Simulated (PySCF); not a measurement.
# CSe (SMILES [C][Se]): TPSS/cc-pVTZ

What is the energy change on altering one bond length of CSe at TPSS/cc-pVTZ? 

The results are computed with PySCF 2.14.0.

4 further runs of the same task are left out: 4 set aside as unsound or not needed.

## Step 1: The structure to begin with

CSe has 2 atoms, charge 0, and is taken as a singlet. SMILES: `[C][Se]`. The coordinates come from a PBE0-D4/def2-TZVP relaxation.

Bond lengths: C1–Se2 1.671 Å.

## Step 2: A single-point energy at TPSS/cc-pVTZ

Contents of calc.py:

```python
from pyscf import gto, dft

mol = gto.M(
    atom='''
C        0.000000       0.000000      -0.008520
Se       0.000000       0.000000       1.662780
''',
    max_memory=1860,
    basis='cc-pvtz',
    verbose=3,
)

calc0 = dft.RKS(mol)
calc0.xc = 'tpss'
calc0.grids.level = 5
calc0.conv_tol = 1e-10
calc0.kernel()
if not calc0.converged:
    calc0 = calc0.newton().run(calc0.mo_coeff, calc0.mo_occ)

etot = calc0.e_tot
print('E = %.10f Eh' % etot)
```

On the command line:

```bash
$ OMP_NUM_THREADS=1 python calc.py
```

The log of the run:

```text
converged SCF energy = -2439.55479436136
E = -2439.5547943614 Eh
```

It took 9.3 s on 1 thread of Arm Neoverse V2, shared host; peak memory 0.37 GiB.

## Step 3: The distorted shape

Contents of calc.py:

```python
from pyscf import gto, dft

system = gto.M(
    atom=[
    ('C', (0.000000, 0.000000, -0.259220)),
    ('Se', (-0.000000, -0.000000, 1.662780)),
],
    spin=0,
    max_memory=1860,
    verbose=4,
    charge=0,
    basis='cc-pvtz',
)

mf = dft.RKS(system, xc='tpss')
mf.conv_tol = 1e-10
mf.grids.level = 5
mf.kernel()
if not mf.converged:
    mf = mf.newton().run(mf.mo_coeff, mf.mo_occ)

e_tot = mf.e_tot
print('E(%s) = %.9f' % ('TPSS', e_tot))
```

On the command line:

```bash
$ OMP_NUM_THREADS=1 python calc.py
```

The log of the run:

```text
PySCF version 2.14.0

[INPUT] num. atoms = 2
[INPUT] num. electrons = 40
[INPUT] charge = 0
[INPUT] spin (= nelec alpha-beta = 2S) = 0
[INPUT] symmetry False subgroup None
[INPUT] Mole.unit = angstrom
[INPUT] Symbol           X                Y                Z      unit          X                Y                Z       unit  Magmom
[INPUT]  1 C      0.000000000000   0.000000000000  -0.259220000000 AA    0.000000000000   0.000000000000  -0.489854806010 Bohr   0.0
[INPUT]  2 Se     0.000000000000   0.000000000000   1.662780000000 AA    0.000000000000   0.000000000000   3.142198805404 Bohr   0.0

nuclear repulsion = 56.1665718146098
number of shells = 19
number of NR pGTOs = 153
number of NR cGTOs = 73
basis = cc-pvtz
ecp = {}

******** <class 'pyscf.dft.rks.RKS'> ********
method = RKS
initial guess = minao
damping factor = 0
level_shift factor = 0
DIIS = <class 'pyscf.scf.diis.CDIIS'>
diis_start_cycle = 1
diis_space = 8
diis_damp = 0
SCF conv_tol = 1e-10
SCF conv_tol_grad = None
SCF max_cycles = 50
direct_scf = True
direct_scf_tol = 1e-13
XC library pyscf.dft.libxc version 7.0.0
    S. Lehtola, C. Steigemann, M. J.T. Oliveira, and M. A.L. Marques.,  SoftwareX 7, 1–5 (2018)
XC functionals = tpss
    J. Tao, J. P. Perdew, V. N. Staroverov, and G. E. Scuseria.,  Phys. Rev. Lett. 91, 146401 (2003)
    J. Tao, J. P. Perdew, V. N. Staroverov, and G. E. Scuseria.,  Phys. Rev. Lett. 91, 146401 (2003)
radial grids:
    Treutler-Ahlrichs [JCP 102, 346 (1995); DOI:10.1063/1.469408] (M4) radial grids

becke partition: Becke, JCP 88, 2547 (1988); DOI:10.1063/1.454033
pruning grids: <function nwchem_prune>
grids dens level: 5
symmetrized grids: False
atomic radii adjust function: <function treutler_atomic_radii_adjust>
small_rho_cutoff = 0
Set gradient conv threshold to 1e-05
Initial guess from minao.
tot grids = 87720
init E= -2438.59132602367
  HOMO = -0.277339430550009  LUMO = -0.140161959773237  gap/eV = 3.73279
cycle= 1 E= -2439.49925521368  delta_E= -0.908  |g|= 0.361  |ddm|= 1.39
  HOMO = -0.308455707937749  LUMO = -0.175484551298809  gap/eV = 3.61833
cycle= 2 E= -2438.35615185361  delta_E= 1.14  |g|= 1.95  |ddm|= 1.19
  HOMO = -0.281967602789331  LUMO = -0.15369932293752  gap/eV = 3.49036
cycle= 3 E= -2439.52201437097  delta_E= -1.17  |g|= 0.207  |ddm|= 1.07
  HOMO = -0.275713231399801  LUMO = -0.150832969918366  gap/eV = 3.39817
cycle= 4 E= -2439.5266073889  delta_E= -0.00459  |g|= 0.0547  |ddm|= 0.12
  HOMO = -0.279117921719373  LUMO = -0.152923104606323  gap/eV = 3.43394
cycle= 5 E= -2439.52748595156  delta_E= -0.000879  |g|= 0.0073  |ddm|= 0.0375
  HOMO = -0.278709256552468  LUMO = -0.152617610137367  gap/eV = 3.43113
cycle= 6 E= -2439.52750278111  delta_E= -1.68e-05  |g|= 0.00228  |ddm|= 0.00632
  HOMO = -0.278546528873716  LUMO = -0.15246286358971  gap/eV = 3.43091
cycle= 7 E= -2439.52750431833  delta_E= -1.54e-06  |g|= 0.000737  |ddm|= 0.00112
  HOMO = -0.278591254247715  LUMO = -0.152480395805889  gap/eV = 3.43165
cycle= 8 E= -2439.52750448913  delta_E= -1.71e-07  |g|= 5.19e-05  |ddm|= 0.000454
  HOMO = -0.278591205545842  LUMO = -0.152480926396691  gap/eV = 3.43164
cycle= 9 E= -2439.52750448976  delta_E= -6.36e-10  |g|= 1.69e-05  |ddm|= 3.12e-05
  HOMO = -0.278591927109487  LUMO = -0.152481154612416  gap/eV = 3.43165
cycle= 10 E= -2439.52750448985  delta_E= -9.37e-11  |g|= 4.09e-07  |ddm|= 1.06e-05
  HOMO = -0.278591924425612  LUMO = -0.152481060043233  gap/eV = 3.43165
Extra cycle  E= -2439.52750448985  delta_E= 2.27e-12  |g|= 2.78e-06  |ddm|= 1.9e-06
converged SCF energy = -2439.52750448985
E(TPSS) = -2439.527504490
```

It took 9.9 s on 1 thread of Arm Neoverse V2, shared host; peak memory 0.37 GiB.

## Step 4: Outcome

At TPSS/cc-pVTZ:

| quantity | value |
| --- | --- |
| first shape: total energy | -2439.55479 Eh |
| first shape: dipole moment | 2.09 D |
| first shape: HOMO energy | -7.23 eV |
| first shape: LUMO energy | -3.33 eV |
| first shape: HOMO–LUMO gap | 3.89 eV |
| distorted shape: total energy | -2439.52750 Eh |
| distorted shape: dipole moment | 1.25 D |
| distorted shape: HOMO energy | -7.58 eV |
| distorted shape: LUMO energy | -4.15 eV |
| distorted shape: HOMO–LUMO gap | 3.43 eV |
| energy change with the C1–Se2 bond stretched from 1.671 to 1.922 Å | 0.743 eV |

With the C1–Se2 bond stretched from 1.671 to 1.922 Å the energy rises by 0.74 eV (17.1 kcal/mol). The first shape isn't relaxed at this level, so the change isn't measured from a minimum.
